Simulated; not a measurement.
# Na6Rh: a trial structure relaxed, part 2 of 3

Where does this trial cell of Na6Rh go when cell and atoms are let free?

DFT PBE, scalar-relativistic, plane waves, PAW. Earlier steps stand in the parts before.

## 3. A loose first relaxation

The input, input.yaml:

```yaml
crystal:
  lattice:
    - [-3.56922749, 3.56922749, 3.56922749]
    - [3.56922749, -3.56922749, 3.56922749]
    - [3.56922749, 3.56922749, -3.56922749]
  atoms:
    - { symbol: Na, position: [0.0, 0.29139286, 0.29139286] }
    - { symbol: Na, position: [0.0, 0.70860714, 0.70860714] }
    - { symbol: Na, position: [0.29139286, 0.0, 0.29139286] }
    - { symbol: Na, position: [0.70860714, 0.0, 0.70860714] }
    - { symbol: Na, position: [0.29139286, 0.29139286, 0.0] }
    - { symbol: Na, position: [0.70860714, 0.70860714, 0.0] }
    - { symbol: Rh, position: [0.0, 0.0, 0.0] }
basis:
  ecutwfc: 420
kpoints:
  mp_grid: { grid: [4, 4, 4] }
hamiltonian:
  xc: pbe
scf:
  occupations: { method: gaussian, width: 0.1 }
  lower_state_search: "off"
output:
  forces: true
  stress: true
  eigenvalues: true
relax:
  adjacent_minimum: "off"
  f_tol: 0.04
  max_steps: 70
  cell: { stress_tol: 0.4 }
```

Run with:

```console
> dft run input.yaml --threads 1 --pin off --max-ram 2048MiB --backend cpu --events-out ev --progress --plain --runs-dir out
```

Standard output:

```text
Warning: RAYON_NUM_THREADS=1 ignored (pool sized by the plan → 1); use --threads N
Engine: dft, x86_64-unknown-linux-gnu
Pseudopotentials: kind: paw
Pseudopotential: Na, paw, valence charge 9, recommended cutoff 420 eV (normal), Na.paw
Pseudopotential: Rh, paw, valence charge 17, recommended cutoff 420 eV (normal), Rh.paw
Functional definition: PBE
  parameter kappa = 0.804
  parameter beta = 0.06672455060314922
  exchange = pbe_x(kappa = kappa, mu = beta*pi^2/3)
  correlation = pbe_c(beta = beta)
Crystal: 7 atoms, lattice volume = 181.879 Å³
Basis set: ecut = 420 eV, 3559 PW (Γ), exchange–correlation on 90×90×90 points (8 copies of the dense FFT grid, shifted against one another)
Bands: 43, of which v1, the nominal top of the filled ones, is band 36 counted from 1 (35 counted from 0)
Symmetry: 48 space group operations
Space group: Im-3m (ITA 229), of the structure as read, at distance tolerance 5.7e-5 Å
k-points: 8 of 64
Non-local potential: Na, projectors of the file, l = 0: 3, l = 1: 2, l = 2: 1
Non-local potential: Rh, projectors of the file, l = 0: 3, l = 1: 2, l = 2: 2, l = 3: 1
PAW form: soft (Blöchl's): semilocal exchange-correlation on the pseudo side does not see the compensation charge
PAW one-centre angular grid: Na, 110 points (default); XC on 64 Gauss nodes
PAW one-centre angular grid: Rh, 590 points (default); XC on 64 Gauss nodes
Initial density: superposition of atomic densities (neutral atoms: chi_scale 0, normalization atom), corrected by the library's trained network
Initial wavefunctions: pseudopotential atomic-orbital guess
Functional: x = pbe(κ = 0.804, μ = 0.2195149727645171), c = pbe(β = 0.06672455060314922)
SCF iter   1: F=—  HF=-15311.116535 eV  |F-HF|=—  |Δ(HF+E_count)|=         —  Δρ=1.48e-2  dr2=6.16e-1  ethr=1.77e-3  ⟨swp⟩=7.0  Hψ=1266  notcnv=0
preconditioner: auto → Kerker (q_TF=auto, 2.332 Å⁻¹)  [metal: Δε(μ)=0.026 eV  Ē_g=4.513 eV  σ=0.100 eV  W_gap=0.15  n_scr=42 (ndim 8)  ℏωp=10.7 eV  f_vac=0.000  D(μ)=6.33/eV (n_scr^D=54)]
SCF iter   2: F=—  HF=-15311.023810 eV  |F-HF|=—  |Δ(HF+E_count)|=   9.27e-2  Δρ=5.78e-3  dr2=3.23e-2  ethr=8.68e-4  ⟨swp⟩=2.0  Hψ=509  notcnv=0  defer=11
SCF iter   3: F=—  HF=-15311.016074 eV  |F-HF|=—  |Δ(HF+E_count)|=   7.74e-3  Δρ=2.80e-3  dr2=6.91e-3  ethr=4.55e-5  ⟨swp⟩=2.2  Hψ=551  notcnv=0  defer=11
SCF iter   4: F=—  HF=-15311.014027 eV  |F-HF|=—  |Δ(HF+E_count)|=   2.05e-3  Δρ=4.39e-4  dr2=9.10e-4  ethr=9.73e-6  ⟨swp⟩=2.0  Hψ=558  notcnv=0  defer=11
SCF iter   5: F=—  HF=-15311.014056 eV  |F-HF|=—  |Δ(HF+E_count)|=   2.84e-5  Δρ=2.08e-4  dr2=8.73e-5  ethr=1.28e-6  ⟨swp⟩=2.0  Hψ=389  notcnv=0  defer=11
SCF iter   6: F=—  HF=-15311.014157 eV  |F-HF|=—  |Δ(HF+E_count)|=   1.02e-4  Δρ=6.84e-5  dr2=1.08e-5  ethr=1.23e-7  ⟨swp⟩=3.0  Hψ=615  notcnv=0  defer=11
SCF iter   7: F=—  HF=-15311.014155 eV  |F-HF|=—  |Δ(HF+E_count)|=   2.38e-6  Δρ=1.77e-5  dr2=5.77e-7  ethr=1.52e-8  ⟨swp⟩=2.0  Hψ=524  notcnv=0  defer=11
SCF iter   8: F=-15311.014155 eV  HF=-15311.014155 eV  |F-HF|=1.41e-8  |Δ(HF+E_count)|=   4.70e-8  Δρ=4.08e-6  dr2=4.64e-8  ethr=1.41e-10  ⟨swp⟩=8.8  Hψ=1438  notcnv=0
SCF 1 converged in 8 iterations: F = -15311.014155 eV  dr2 = 4.64e-8
relax step   1: F+E_penalty+E_count = -15311.01415496 eV  Δ(F+E_penalty+E_count) = +0.000e0 eV  max|allowed force component| = 5.523e0 eV/Å  Δτ_max = 0.0000 Å  P = +21.314 GPa  Ω = 181.879 Å³  (8 SCF iters, dr2 threshold 1.00e-7 eV, accepted)
Crystal: 7 atoms, lattice volume = 209.638 Å³
Basis set: ecut = 420 eV, 4093 PW (Γ), exchange–correlation on 90×90×90 points (8 copies of the dense FFT grid, shifted against one another)
Initial density: handed on by an earlier stage of this run
Initial wavefunctions: those handed on with the density
SCF iter   1: F=—  HF=-15317.552656 eV  |F-HF|=—  |Δ(HF+E_count)|=         —  Δρ=5.82e-2  dr2=1.72e1  ethr=3.10e-3  ⟨swp⟩=6.9  Hψ=1454  notcnv=0
preconditioner: auto → Resta (q_TF=auto, 2.278 Å⁻¹)  ε∞=12.0  [insulator: Δε(μ)=0.160 eV  Ē_g=2.990 eV  σ=0.100 eV  W_gap=0.66  n_scr=42 (ndim 8)  ℏωp=9.9 eV  f_vac=0.000  D(μ)=6.32/eV (n_scr^D=42)  ε∞_Penn≈12.0]
SCF iter   2: F=—  HF=-15316.723214 eV  |F-HF|=—  |Δ(HF+E_count)|=   8.29e-1  Δρ=2.60e-2  dr2=3.74e0  ethr=3.10e-3  ⟨swp⟩=2.0  Hψ=456  notcnv=0  defer=5
SCF iter   3: F=—  HF=-15316.461427 eV  |F-HF|=—  |Δ(HF+E_count)|=   2.62e-1  Δρ=5.85e-3  dr2=2.21e-1  ethr=3.10e-3  ⟨swp⟩=2.0  Hψ=391  notcnv=0  defer=9
SCF iter   4: F=—  HF=-15316.439546 eV  |F-HF|=—  |Δ(HF+E_count)|=   2.19e-2  Δρ=8.89e-4  dr2=3.36e-3  ethr=3.11e-4  ⟨swp⟩=1.5  Hψ=417  notcnv=0  defer=10
SCF iter   5: F=—  HF=-15316.439330 eV  |F-HF|=—  |Δ(HF+E_count)|=   2.16e-4  Δρ=3.98e-4  dr2=6.02e-4  ethr=4.73e-6  ⟨swp⟩=2.0  Hψ=379  notcnv=0  defer=10
SCF iter   6: F=—  HF=-15316.439365 eV  |F-HF|=—  |Δ(HF+E_count)|=   3.55e-5  Δρ=2.20e-4  dr2=2.53e-4  ethr=8.48e-7  ⟨swp⟩=2.0  Hψ=537  notcnv=0  defer=10
SCF iter   7: F=—  HF=-15316.439342 eV  |F-HF|=—  |Δ(HF+E_count)|=   2.33e-5  Δρ=8.26e-5  dr2=3.59e-5  ethr=3.56e-7  ⟨swp⟩=1.9  Hψ=346  notcnv=0  defer=10
SCF iter   8: F=-15316.439339 eV  HF=-15316.439339 eV  |F-HF|=5.63e-8  |Δ(HF+E_count)|=   3.22e-6  Δρ=1.43e-5  dr2=4.68e-7  ethr=9.86e-10  ⟨swp⟩=8.2  Hψ=1605  notcnv=0
SCF 2 converged in 8 iterations: F = -15316.439339 eV  dr2 = 4.68e-7
relax step   2: F+E_penalty+E_count = -15316.43933876 eV  Δ(F+E_penalty+E_count) = -5.425e0 eV  max|allowed force component| = 1.638e0 eV/Å  Δτ_max = 0.1494 Å  P = +7.943 GPa  Ω = 209.638 Å³  energy of the carried Pulay correction = -2.294e-3 eV  (8 SCF iters, dr2 threshold 7.00e-7 eV, accepted)
Crystal: 7 atoms, lattice volume = 240.070 Å³
Basis set: ecut = 420 eV, 4729 PW (Γ), exchange–correlation on 90×90×90 points (8 copies of the dense FFT grid, shifted against one another)
iter 1 solved again at ethr=3.87e-4 eV; its pass at ethr=3.10e-3 eV (dr2=2.75e-1 eV) is discarded
SCF iter   1: F=—  HF=-15317.718482 eV  |F-HF|=—  |Δ(HF+E_count)|=         —  Δρ=6.39e-3  dr2=2.52e-1  ethr=3.87e-4  ⟨swp⟩=1.1  Hψ=1493  notcnv=0
preconditioner: auto → Resta (q_TF=auto, 2.227 Å⁻¹)  ε∞=10.1  [insulator: Δε(μ)=0.188 eV  Ē_g=3.069 eV  σ=0.100 eV  W_gap=0.71  n_scr=42 (ndim 8)  ℏωp=9.3 eV  f_vac=0.000  D(μ)=2.36/eV (n_scr^D=12)  ε∞_Penn≈10.1]
SCF iter   2: F=—  HF=-15317.701041 eV  |F-HF|=—  |Δ(HF+E_count)|=   1.74e-2  Δρ=3.00e-3  dr2=6.83e-2  ethr=3.54e-4  ⟨swp⟩=1.0  Hψ=344  notcnv=0
SCF iter   3: F=—  HF=-15317.693813 eV  |F-HF|=—  |Δ(HF+E_count)|=   7.23e-3  Δρ=4.44e-4  dr2=2.00e-3  ethr=9.62e-5  ⟨swp⟩=1.2  Hψ=348  notcnv=0
SCF iter   4: F=—  HF=-15317.693626 eV  |F-HF|=—  |Δ(HF+E_count)|=   1.87e-4  Δρ=1.64e-4  dr2=1.04e-4  ethr=2.81e-6  ⟨swp⟩=2.0  Hψ=381  notcnv=0
SCF iter   5: F=—  HF=-15317.693720 eV  |F-HF|=—  |Δ(HF+E_count)|=   9.40e-5  Δρ=5.95e-5  dr2=1.61e-5  ethr=1.46e-7  ⟨swp⟩=2.9  Hψ=634  notcnv=0
SCF iter   6: F=—  HF=-15317.693721 eV  |F-HF|=—  |Δ(HF+E_count)|=   5.36e-7  Δρ=1.87e-5  dr2=1.02e-6  ethr=2.27e-8  ⟨swp⟩=3.0  Hψ=570  notcnv=0
SCF iter   7: F=-15317.693721 eV  HF=-15317.693721 eV  |F-HF|=3.55e-8  |Δ(HF+E_count)|=   2.49e-7  Δρ=4.22e-6  dr2=8.35e-8  ethr=9.86e-10  ⟨swp⟩=5.9  Hψ=1186  notcnv=0
SCF 3 converged in 7 iterations: F = -15317.693721 eV  dr2 = 8.35e-8
relax step   3: F+E_penalty+E_count = -15317.69372127 eV  Δ(F+E_penalty+E_count) = -1.254e0 eV  max|allowed force component| = 6.477e-1 eV/Å  Δτ_max = 0.0313 Å  P = +3.346 GPa  Ω = 240.070 Å³  energy of the carried Pulay correction = -4.465e-3 eV  (7 SCF iters, dr2 threshold 7.00e-7 eV, accepted)
[... from here on, the SCF cycles and remarks between the steps are left out ...]
relax step   4: F+E_penalty+E_count = -15318.07337934 eV  Δ(F+E_penalty+E_count) = -3.797e-1 eV  max|allowed force component| = 1.841e-1 eV/Å  Δτ_max = 0.0045 Å  P = +0.217 GPa  Ω = 274.417 Å³  energy of the carried Pulay correction = -6.575e-3 eV  (6 SCF iters, dr2 threshold 7.00e-7 eV, accepted)
relax step   5: F+E_penalty+E_count = -15318.08858080 eV  Δ(F+E_penalty+E_count) = -1.520e-2 eV  max|allowed force component| = 6.664e-2 eV/Å  Δτ_max = 0.0176 Å  P = +0.036 GPa  Ω = 274.503 Å³  energy of the carried Pulay correction = -6.580e-3 eV  (5 SCF iters, dr2 threshold 7.00e-7 eV, accepted)
relax step   6: F+E_penalty+E_count = -15318.09109676 eV  Δ(F+E_penalty+E_count) = -2.516e-3 eV  max|allowed force component| = 2.542e-3 eV/Å  Δτ_max = 0.0107 Å  P = -0.005 GPa  Ω = 273.777 Å³  energy of the carried Pulay correction = -6.539e-3 eV  (5 SCF iters, dr2 threshold 2.78e-7 eV, accepted)
relax step   7: F+E_penalty+E_count = -15318.23986027 eV  Δ(F+E_penalty+E_count) = -1.488e-1 eV  max|allowed force component| = 4.331e-3 eV/Å  Δτ_max = 0.0000 Å  P = +1.033 GPa  Ω = 273.777 Å³  stress off target by 1.03e0 GPa  SCF on the basis re-selected at this cell (its energy is not comparable with the rows above)  (10 SCF iters)
relax step   8: F+E_penalty+E_count = -15318.31898929 eV  Δ(F+E_penalty+E_count) = -7.913e-2 eV  max|allowed force component| = 2.666e-3 eV/Å  Δτ_max = 0.0194 Å  P = +0.541 GPa  Ω = 290.343 Å³  energy of the carried Pulay correction = -1.010e-3 eV  (6 SCF iters, dr2 threshold 7.00e-7 eV, accepted)
relax step   9: F+E_penalty+E_count = -15318.35126498 eV  Δ(F+E_penalty+E_count) = -3.228e-2 eV  max|allowed force component| = 8.503e-2 eV/Å  Δτ_max = 0.0440 Å  P = +0.170 GPa  Ω = 312.484 Å³  energy of the carried Pulay correction = -2.896e-3 eV  (8 SCF iters, dr2 threshold 7.00e-7 eV, accepted)
relax step  10: F+E_penalty+E_count = -15318.35630248 eV  Δ(F+E_penalty+E_count) = -5.038e-3 eV  max|allowed force component| = 1.134e-2 eV/Å  Δτ_max = 0.0116 Å  P = +0.022 GPa  Ω = 314.558 Å³  energy of the carried Pulay correction = -3.061e-3 eV  (5 SCF iters, dr2 threshold 4.52e-7 eV, accepted)
Basis set: ecut = 420 eV, 6099 PW (Γ), exchange–correlation on 100×100×100 points (8 copies of the dense FFT grid, shifted against one another)
iter 1 solved again at ethr=4.11e-6 eV; its pass at ethr=3.10e-3 eV (dr2=2.92e-3 eV) is discarded
SCF iter   1: F=—  HF=-15318.299163 eV  |F-HF|=—  |Δ(HF+E_count)|=         —  Δρ=7.78e-4  dr2=1.85e-3  ethr=4.11e-6  ⟨swp⟩=2.4  Hψ=1767  notcnv=0
preconditioner: auto → LDOS  [metal: Δε(μ)=0.046 eV  Ē_g=2.615 eV  σ=0.100 eV  W_gap=0.25  n_scr=54 (ndim 8)  ℏωp=8.1 eV  f_vac=0.038  D(μ)=3.62/eV (n_scr^D=12)  β→1.0]
SCF iter   2: F=—  HF=-15318.357968 eV  |F-HF|=—  |Δ(HF+E_count)|=   5.88e-2  Δρ=5.56e-4  dr2=2.67e-3  ethr=2.60e-6  ⟨swp⟩=2.0  Hψ=407  notcnv=0
SCF iter   3: F=—  HF=-15318.357228 eV  |F-HF|=—  |Δ(HF+E_count)|=   7.40e-4  Δρ=2.11e-4  dr2=4.11e-4  ethr=2.60e-6  ⟨swp⟩=1.2  Hψ=348  notcnv=0
SCF iter   4: F=—  HF=-15318.357702 eV  |F-HF|=—  |Δ(HF+E_count)|=   4.73e-4  Δρ=9.13e-5  dr2=6.94e-5  ethr=5.79e-7  ⟨swp⟩=1.0  Hψ=344  notcnv=0
SCF iter   5: F=—  HF=-15318.357806 eV  |F-HF|=—  |Δ(HF+E_count)|=   1.04e-4  Δρ=9.61e-6  dr2=7.66e-7  ethr=9.78e-8  ⟨swp⟩=2.0  Hψ=368  notcnv=0
SCF iter   6: F=—  HF=-15318.357741 eV  |F-HF|=—  |Δ(HF+E_count)|=   6.49e-5  Δρ=7.09e-6  dr2=4.18e-7  ethr=1.08e-9  ⟨swp⟩=2.0  Hψ=573  notcnv=0
SCF iter   7: F=—  HF=-15318.357741 eV  |F-HF|=—  |Δ(HF+E_count)|=   1.74e-8  Δρ=1.17e-6  dr2=4.52e-9  ethr=5.88e-10  ⟨swp⟩=1.9  Hψ=360  notcnv=0
SCF iter   8: F=-15318.357741 eV  HF=-15318.357741 eV  |F-HF|=8.75e-10  |Δ(HF+E_count)|=  3.11e-10  Δρ=4.05e-7  dr2=1.14e-9  ethr=6.31e-12  ⟨swp⟩=4.5  Hψ=1068  notcnv=0
SCF 11 converged in 8 iterations: F = -15318.357741 eV  dr2 = 1.14e-9
relax step  11: F+E_penalty+E_count = -15318.35774103 eV  Δ(F+E_penalty+E_count) = -1.439e-3 eV  max|allowed force component| = 1.122e-2 eV/Å  Δτ_max = 0.0000 Å  P = +0.025 GPa  Ω = 314.558 Å³  stress off target by 2.46e-2 GPa  SCF on the basis re-selected at this cell (its energy is not comparable with the rows above)  (8 SCF iters)
basis re-selected at this cell: Δ(F+E_penalty+E_count) = -1.439e-3 eV, ΔP = +0.002 GPa vs the last step (what re-selecting the basis moved, of the pressure what is left beyond the Pulay correction that the steps carried, after the strain that the cell walked since its last selection, with what the two solves' SCF thresholds leave and, on support functions, any second-order correction that the steps lacked; it is no measure of the basis error at this ecutwfc). The dense FFT grid was sized anew with the basis: this SCF ran on 50×50×50 points, the steps before it on 48×48×48, so part of this shift can come from that change (see relax.cell in the input reference). This SCF's stress stands 2.46e-2 GPa from its target on what of the cell is left free (relax.cell.stress_tol is 4.00e-1 GPa) and its largest allowed force component is 1.12e-2 eV/Å (relax.f_tol is 4.00e-2 eV/Å): within both
SCF converged after 8 iterations
Free energy (F): -15318.357741 eV
Harris-Foulkes:  -15318.357741 eV  (|F-HF|=8.75e-10)
Internal energy: -15318.339632 eV  (E = F + TS)
E sigma→0 (E₀):  -15318.348687 eV
Entropy (-TS):   -0.018109 eV (-2.587 meV/atom)
Fermi energy:    1.140181 eV
--- Per-component energies (eV) ---
  E_band       = -1864.843596
  E_kinetic    = 1300.161936
  E_local      = -13758.359632  (includes V_loc(G=0)·N_el)
  E_nonlocal   = 1053.013574
  E_hartree    = 5314.328032
  E_xc         = -450.372884
  E_vxc        = -571.788284  (∫ρ·V_xc dr)
  E_paw        = -5169.512305  (= ΣΔE_a)
  E_vpaw       = -516.525414  (= ΣTr[D̂ρ^β])
  E_aug_tail   = 0.000692  (compensation charges beyond the density's cutoff)
  E_ewald      = -3607.599045
  E_smearing   = -0.018109  (= −TS)
  E_closure    = 0.000000  (closes the sum)
  Σ components = -15318.357741   (vs F -15318.357741, Δ=0.00e0)
--- Forces (eV/Å), atoms counted from 1 ---
  atom   1  Na     0.01121717     0.00000000     0.00000000
  atom   2  Na    -0.01121717    -0.00000000     0.00000000
  atom   3  Na    -0.00000000     0.01121717     0.00000000
  atom   4  Na     0.00000000    -0.01121717    -0.00000000
  atom   5  Na     0.00000000    -0.00000000     0.01121717
  atom   6  Na    -0.00000000     0.00000000    -0.01121717
  atom   7  Rh     0.00000000    -0.00000000     0.00000000
  max |Σ_I F_I| component: 3.90e-18 eV/Å
--- Stress (GPa, compression-positive) ---
        0.024578       0.000000       0.000000
        0.000000       0.024578       0.000000
       -0.000000       0.000000       0.024578
  P = ⅓ Tr σ = 0.0246 GPa (0.246 kbar)
--- Band table (eV; the first three rows and the last of 8) ---
  k-point 0: bands = ["-74.9127", "-51.5709", "-51.5702", "-51.5702", "-51.5678", "-51.5678", "-51.5678", "-42.9016", "-42.9016", "-42.9016", "-23.5263", "-23.5139", "-23.5139", "-23.4930", "-23.4930", "-23.4930", "-23.4919", "-23.4919", "-23.4919", "-23.4914", "-23.4914", "-23.4914", "-23.4829", "-23.4829", "-23.4829", "-23.4687", "-23.4687", "-23.4687", "-1.4001", "0.6669", "0.6669", "0.6669", "0.6787", "0.6787", "1.6265", "2.7257", "2.7257", "2.7257", "2.8455", "2.8455", "3.0442", "3.0442", "3.0442"]
  k-point 1: bands = ["-74.9127", "-51.5708", "-51.5704", "-51.5703", "-51.5678", "-51.5678", "-51.5676", "-42.9016", "-42.9016", "-42.9016", "-23.5230", "-23.5146", "-23.5143", "-23.4949", "-23.4942", "-23.4935", "-23.4923", "-23.4920", "-23.4907", "-23.4902", "-23.4885", "-23.4884", "-23.4842", "-23.4837", "-23.4835", "-23.4722", "-23.4689", "-23.4686", "-1.1556", "0.5957", "0.6428", "0.6838", "0.6886", "0.7029", "0.9101", "1.8683", "2.0608", "2.2675", "2.7041", "3.1359", "3.1755", "3.9633", "4.0130"]
  k-point 2: bands = ["-74.9127", "-51.5706", "-51.5706", "-51.5705", "-51.5678", "-51.5678", "-51.5674", "-42.9016", "-42.9016", "-42.9016", "-23.5188", "-23.5153", "-23.5153", "-23.4962", "-23.4952", "-23.4937", "-23.4917", "-23.4914", "-23.4889", "-23.4879", "-23.4867", "-23.4865", "-23.4863", "-23.4848", "-23.4847", "-23.4766", "-23.4692", "-23.4685", "-0.6510", "-0.0557", "0.6072", "0.6187", "0.7032", "0.7138", "0.7464", "1.6177", "1.7793", "1.9851", "2.5334", "3.5641", "3.6599", "4.2201", "4.3419"]
  k-point 7: bands = ["-74.9127", "-51.5709", "-51.5703", "-51.5703", "-51.5678", "-51.5678", "-51.5678", "-42.9016", "-42.9016", "-42.9016", "-23.5259", "-23.5141", "-23.5141", "-23.4942", "-23.4942", "-23.4942", "-23.4912", "-23.4912", "-23.4912", "-23.4906", "-23.4906", "-23.4906", "-23.4830", "-23.4830", "-23.4830", "-23.4688", "-23.4688", "-23.4688", "-0.2360", "0.3797", "0.3797", "0.7387", "0.7387", "0.7387", "1.0964", "1.0964", "1.0964", "1.2894", "1.2894", "4.0959", "4.7085", "4.7085", "4.7085"]
--- Relaxed structure (9 steps of the walk, 9 accepted, 2 SCFs on fresh bases) ---
  F+E_penalty+E_count = -15318.35774103 eV   max|allowed force component| = 1.122e-2 eV/Å   (the final SCF, on the basis selected at the relaxed cell)
  cell:  # Å, volume = 314.5578 Å³
    - [-4.28430279260486, 4.28430279260486, 4.28430279260486]
    - [4.28430279260486, -4.28430279260486, 4.28430279260486]
    - [4.28430279260486, 4.28430279260486, -4.28430279260486]
  atoms:
    - { symbol: Na, position: [-8.331807601042268e-19, 0.3140252374255294, 0.3140252374255294] }
    - { symbol: Na, position: [-8.331807601042278e-19, 0.6859747625744707, 0.6859747625744707] }
    - { symbol: Na, position: [0.3140252374255294, -6.248855700781714e-19, 0.3140252374255294] }
    - { symbol: Na, position: [0.6859747625744707, -6.248855700781708e-19, 0.6859747625744707] }
    - { symbol: Na, position: [0.3140252374255294, 0.3140252374255294, -7.637490300955379e-19] }
    - { symbol: Na, position: [0.6859747625744707, 0.6859747625744707, -7.637490300955398e-19] }
    - { symbol: Rh, position: [-8.331807601042276e-19, -6.24885570078168e-19, -7.63749030095541e-19] }
```

Wall time 31 s (1 thread of Intel Xeon Platinum 8488C (Sapphire Rapids), shared host); peak memory 0.59 GiB.

Step by step:

```csv
step,energy from step 1 (eV/cell),largest force component (eV/Å),pressure (GPa),volume (Å³)
1,0.0000,5.5229,21.31,181.88
2,-5.4252,1.6377,7.94,209.64
3,-6.6796,0.6477,3.35,240.07
4,-7.0592,0.1841,0.22,274.42
5,-7.0744,0.0666,0.04,274.50
6,-7.0769,0.0025,-0.01,273.78
7,-7.2257,0.0043,1.03,273.78
8,-7.3048,0.0027,0.54,290.34
9,-7.3371,0.0850,0.17,312.48
10,-7.3421,0.0113,0.02,314.56
11,-7.3436,0.0112,0.02,314.56
```

Step 1 is the start. Steps 7, 11 each repeat the geometry before them on a plane-wave basis chosen anew, so the energy can jump there without any move.

Lengths and angles in the start's conventional setting:

|  | before | after | change |
| --- | --- | --- | --- |
| a (Å) | 7.138 | 8.569 | +20.0 % |
| b (Å) | 7.138 | 8.569 | +20.0 % |
| c (Å) | 7.138 | 8.569 | +20.0 % |
| volume (Å³/atom) | 25.98 | 44.94 | +72.9 % |
| shortest distance (Å) | 2.080 | 2.691 | +29.4 % |
| space group (0.01 Å) | Im-3m | Im-3m | same |

Forces and stress were held to the start's 48 operations: a distortion of lower symmetry was not tested.

## 4. Spin check on a coarse mesh

The input, input.yaml:

```yaml
crystal:
  lattice:
    - [-4.2843027926, 4.2843027926, 4.2843027926]
    - [4.2843027926, -4.2843027926, 4.2843027926]
    - [4.2843027926, 4.2843027926, -4.2843027926]
  atoms:
    - { symbol: Na, position: [0.0, 0.3140252374, 0.3140252374] }
    - { symbol: Na, position: [0.0, 0.6859747626, 0.6859747626] }
    - { symbol: Na, position: [0.3140252374, 0.0, 0.3140252374] }
    - { symbol: Na, position: [0.6859747626, 0.0, 0.6859747626] }
    - { symbol: Na, position: [0.3140252374, 0.3140252374, 0.0] }
    - { symbol: Na, position: [0.6859747626, 0.6859747626, 0.0] }
    - { symbol: Rh, position: [0.0, 0.0, 0.0], spin: 1.0 }
basis:
  ecutwfc: 420
kpoints:
  mp_grid: { grid: [4, 4, 4] }
hamiltonian:
  xc: pbe
scf:
  occupations: { method: gaussian, width: 0.1 }
  lower_state_search: "off"
output:
  forces: true
  stress: true
  eigenvalues: true
  populations: true
magnetization:
  spin_polarized: true
```

Run with:

```console
> dft run input.yaml --threads 1 --pin off --max-ram 2048MiB --backend cpu --events-out ev --progress --plain --runs-dir out
```

Standard output, cut to the lines that bear on the results:

```text
[...]
SCF converged after 20 iterations
Magnetization: -0.0000 μB (35.5000 up, 35.5000 down)
Absolute magnetization: 0.0000 μB (∫|ρ↑−ρ↓|, with the PAW one-centre terms)
Spin contamination: 0.0000 ħ² per cell (⟨S²⟩ above its minimum at these occupations)
[...]
Free energy (F): -15318.357741 eV
[...]
E sigma→0 (E₀):  -15318.348687 eV
Entropy (-TS):   -0.018109 eV (-2.587 meV/atom)
Fermi energy:    1.140193 eV
[...]
        0.000000       0.000000       0.024613
  P = ⅓ Tr σ = 0.0246 GPa (0.246 kbar)
--- Band table (eV; the first three rows and the last of 16) ---
[...]
--- Löwdin populations: 7 sites ---
  site symbol       q [e]    m [muB]
     0     Na      8.7485    -0.0000
     1     Na      8.7485    -0.0000
     2     Na      8.7485    -0.0000
     3     Na      8.7485    -0.0000
     4     Na      8.7485    -0.0000
     5     Na      8.7485    -0.0000
     6     Rh     18.1249    -0.0000
  spilling = 0.005411 (of n_electrons = 71.000000)
```

Run time: 16 s. Hardware: 1 thread of Intel Xeon Platinum 8488C (Sapphire Rapids), shared host; peak memory 0.66 GiB.

Per atom:

| atom | Löwdin electrons |
| --- | --- |
| Na1 | 8.75 |
| Na2 | 8.75 |
| Na3 | 8.75 |
| Na4 | 8.75 |
| Na5 | 8.75 |
| Na6 | 8.75 |
| Rh7 | 18.12 |

The Löwdin counts miss 0.38 of the 71 electrons, which the atomic orbitals do not span, so they are no charges.

The same cell is solved with trial moments on Rh. The largest site moment that stays is 0.00 μB and the cell's total 0.00 μB. The workflow keeps spin only above 0.25 μB on a site, so the next run goes without spin.

[end of part 2 of 3]
